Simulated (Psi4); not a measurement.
# BrCl (bromine chloride): a chain of runs

Wanted: a geometry optimisation (r2SCAN-3c/def2-mTZVPP), then the harmonic vibrations, then the energy (CCSD(T)/cc-pVTZ) of BrCl (bromine chloride). 

Program for the calculation: Psi4 1.11.

**What was measured.**

NIST CCCBDB quotes, for the gas: dipole moment 0.52 D.

Huber and Herzberg, Constants of Diatomic Molecules quotes, for the gas: bond length 2.13606 Å.

The results are compared with them further down.

**1. The structure to begin with**

BrCl has 2 atoms, charge 0, and is taken as a singlet. As SMILES, `ClBr`. Geometry: the measured bond length. The run starts from this shape.

Bond lengths: Cl1–Br2 2.136 Å.

**2. A structure relaxation at r2SCAN-3c/def2-mTZVPP (density fitting) (run 1)**

Contents of brcl.inp:

```
memory 1.6 GB

molecule {
  Cl
  Br 1 2.136065
}

set geom_maxiter 60

E, wfn = optimize('r2scan-3c', return_wfn=True)
print_variables()
```

Started as:

```bash
psi4 brcl.inp brcl.out -n 1
```

brcl.out:

```text
[...]
  Running in c2v symmetry.
[...]
  Nuclear repulsion =  147.402087646513593
[...]
  Multiplicity = 1
[...]
  Nalpha       = 26
  Nbeta        = 26
[...]
    Number of basis functions: 63
[...]
   @DF-RKS iter   1: -3033.97901134527456   -1.15713e+00   4.07438e-02 DIIS/ADIIS
[...]
   @DF-RKS iter   6: -3034.29220483426252   -1.36424e-12   8.82210e-09 DIIS
[...]
  @DF-RKS Final Energy: -3034.29220483426252
   => Energetics <=
    Nuclear Repulsion Energy =            144.2647061812797347
    One-Electron Energy =               -4504.0695194721174630
    Two-Electron Energy =                1445.0029436619881835
    DFT Exchange-Correlation Energy =    -119.4919867089051309
    Empirical Dispersion Energy =           0.0016515034924639
    VV10 Nonlocal Energy =                  0.0000000000000000
    Total Energy =                      -3034.2922048342625203
[...]
 Multipole Moments:
 ------------------------------------------------------------------------------------
     Multipole            Electronic (a.u.)      Nuclear  (a.u.)        Total (a.u.)
 ------------------------------------------------------------------------------------
 L = 1.  Multiply by 2.5417464519 to convert [e a0] to [Debye]
 Dipole X            :          0.0000000            0.0000000            0.0000000
 Dipole Y            :          0.0000000            0.0000000            0.0000000
 Dipole Z            :          4.4676574           -4.2625104            0.2051471
 Magnitude           :                                                    0.2051471
[...]
  -Total Gradient:
     Atom            X                  Y                   Z
    ------   -----------------  -----------------  -----------------
       1        0.000000000000    -0.000000000000    -0.001418554192
       2        0.000000000000    -0.000000000000    -0.001478259491
[...]
```

On the terminal:

```text
Optimizer: Optimization complete!
```

Run time: 10 s. Hardware: 1 thread of Intel Xeon 6975P-C (Granite Rapids), shared host; peak memory 0.41 GiB.

Step by step:

| step | energy from the first frame kept (eV) | largest force (eV/Å) |
| --- | --- | --- |
| 0 | 0.0000 | 0.8969 |
| 1 | -0.0138 | 0.2276 |
| 2 | -0.0136 | 0.0896 |
| 3 | -0.0135 | 0.0760 |

After the run. Bond lengths: Cl1–Br2 2.183 Å.

**3. Vibrational wavenumbers at r2SCAN-3c/def2-mTZVPP (density fitting) (run 2)**

Contents of job.inp:

```
memory 1600 MB

molecule molecule1 {
  0 1
  Cl
  Br 1 2.182519
  units angstrom
  symmetry c1
}

set t 298.15
set rotational_symmetry_number 1

e_tot = frequency('r2scan-3c')
print_variables()
```

Started as:

```bash
psi4 -n 1 job.inp job.out
```

job.out:

```text
[...]
  Running in c1 symmetry.
[...]
  Nuclear repulsion =  144.264696137192857
[...]
  Multiplicity = 1
[...]
  Nalpha       = 26
  Nbeta        = 26
[...]
    Number of basis functions: 63
[...]
   @DF-RKS iter   1: -3033.97899771140328   -1.19657e+00   2.34681e-02 DIIS/ADIIS
[...]
   @DF-RKS iter  11: -3034.29220676214436    5.91172e-12   2.89710e-10 DIIS
[...]
  @DF-RKS Final Energy: -3034.29220676214436
   => Energetics <=
    Nuclear Repulsion Energy =            144.3002337230428793
    One-Electron Energy =               -4504.1407591861971014
    Two-Electron Energy =                1445.0388283577694892
    DFT Exchange-Correlation Energy =    -119.4921621177378910
    Empirical Dispersion Energy =           0.0016524609780494
    VV10 Nonlocal Energy =                  0.0000000000000000
    Total Energy =                      -3034.2922067621443603
[...]
  -Total Gradient:
     Atom            X                  Y                   Z
    ------   -----------------  -----------------  -----------------
       1        0.000000000000     0.000000000001    -0.001251903206
       2       -0.000000000000    -0.000000000000    -0.001644587084
[...]
  ==> Harmonic Vibrational Analysis <==
[...]
  Freq [cm^-1]                 422.6709
[...]
  IR activ [km/mol]             1.3296
[...]
  Total E_0, Enthalpy at 0 [K]                                                        -3034.29124192 [Eh]
[...]
  Total H, Enthalpy at  298.15 [K]                                                    -3034.28764933 [Eh]
[...]
  Total G, Gibbs energy at  298.15 [K]                                                -3034.31492103 [Eh]
[...]
```

On the terminal:

```text
Warning: used thermodynamics relations inappropriate for low-frequency modes: ['422.6709']
```

Wall time 20 s (1 thread of Intel Xeon 6975P-C (Granite Rapids), shared host); peak memory 0.45 GiB.

**4. The energy at CCSD(T)/cc-pVTZ (run 3)**

Contents of calc.in:

```
memory 1600 mb

molecule geom {
  0 1
  Cl     0.000000     0.000000    -0.032190
  Br     0.000000     0.000000     2.150329
}

set {
  basis       cc-pVTZ
  scf_type    pk
  freeze_core true
}

energy_value, wavefunction = energy("ccsd(t)", return_wfn=True)
print_variables()
```

Started as:

```bash
psi4 calc.in calc.out -n 1
```

calc.out:

```text
[...]
  Running in c2v symmetry.
[...]
  Nuclear repulsion =  144.264696137192800
[...]
  Multiplicity = 1
[...]
  Nalpha       = 26
  Nbeta        = 26
[...]
    Number of basis functions: 77
[...]
   @RHF iter   1: -3031.81399957911572   -1.80536e+00   2.04728e-02 ADIIS/DIIS
[...]
   @RHF iter  11: -3031.95642910231663    1.36424e-12   2.08652e-09 DIIS
[...]
  @RHF Final Energy: -3031.95642910231663
   => Energetics <=
    Nuclear Repulsion Energy =            144.2646961371928001
    One-Electron Energy =               -4504.5599400590581354
    Two-Electron Energy =                1328.3388148195488156
    Total Energy =                      -3031.9564291023161786
[...]
 Multipole Moments:
 ------------------------------------------------------------------------------------
     Multipole            Electronic (a.u.)      Nuclear  (a.u.)        Total (a.u.)
 ------------------------------------------------------------------------------------
 L = 1.  Multiply by 2.5417464519 to convert [e a0] to [Debye]
 Dipole X            :          0.0000000            0.0000000            0.0000000
 Dipole Y            :          0.0000000            0.0000000            0.0000000
 Dipole Z            :          4.4973988           -4.2625107            0.2348881
 Magnitude           :                                                    0.2348881
[...]
      * MP2 total energy                      = -3032.368748193101510
[...]
      * CCSD total energy                     = -3032.394965110571320
[...]
      * CCSD(T) total energy                  = -3032.412994786190211
[...]
```

Wall time 44 s (1 thread of Intel Xeon 6975P-C (Granite Rapids), shared host); peak memory 1.1 GiB.

**5. Summary of results**

| quantity | value |
| --- | --- |
| run 1, r2SCAN-3c/def2-mTZVPP: total energy at the end | -3034.29220 Eh |
| run 1, r2SCAN-3c/def2-mTZVPP: dipole moment | 0.52 D |
| run 1, r2SCAN-3c/def2-mTZVPP: HOMO energy | -7.41 eV |
| run 1, r2SCAN-3c/def2-mTZVPP: LUMO energy | -4.67 eV |
| run 1, r2SCAN-3c/def2-mTZVPP: HOMO–LUMO gap | 2.73 eV |
| run 1, r2SCAN-3c/def2-mTZVPP: bond length | 2.183 Å |
| run 2, r2SCAN-3c/def2-mTZVPP: harmonic wavenumber | 423 cm⁻¹ |
| run 2, r2SCAN-3c/def2-mTZVPP: zero-point energy | 2.5 kJ/mol |
| run 2, r2SCAN-3c/def2-mTZVPP: ideal-gas entropy at 298.15 K (symmetry number 1 as used) | 57.4 cal/(mol K) |
| run 3, CCSD(T)/cc-pVTZ: total energy | -3032.41299 Eh |
| run 3, CCSD(T)/cc-pVTZ: HOMO energy (Hartree–Fock orbitals) | -11.57 eV |
| run 3, CCSD(T)/cc-pVTZ: LUMO energy (Hartree–Fock orbitals) | 0.19 eV |
| run 3, CCSD(T)/cc-pVTZ: HOMO–LUMO gap (Hartree–Fock orbitals) | 11.76 eV |
| run 3, CCSD(T)/cc-pVTZ: correlation energy (14 core orbitals frozen) | -456.6 mEh |
| run 3, CCSD(T)/cc-pVTZ: (T) correction | -18.03 mEh |
| run 3, CCSD(T)/cc-pVTZ: T1 diagnostic | 0.007 |

In words: The optimisation (run 1, r2SCAN-3c/def2-mTZVPP) took 4 steps and changed the energy by -0.014 eV. At r2SCAN-3c/def2-mTZVPP: The measured dipole moment is 0.52 D (NIST CCCBDB); the computed value is within 0.01 D. At r2SCAN-3c/def2-mTZVPP: The measured bond length is 2.136 Å (Huber and Herzberg, Constants of Diatomic Molecules); the computed value is 0.046 Å (2.2 %) too high. The one mode (run 2, r2SCAN-3c/def2-mTZVPP) is real, so the shape is a minimum at this level. The triples (run 3, CCSD(T)/cc-pVTZ) make up 3.9 % of the correlation energy.
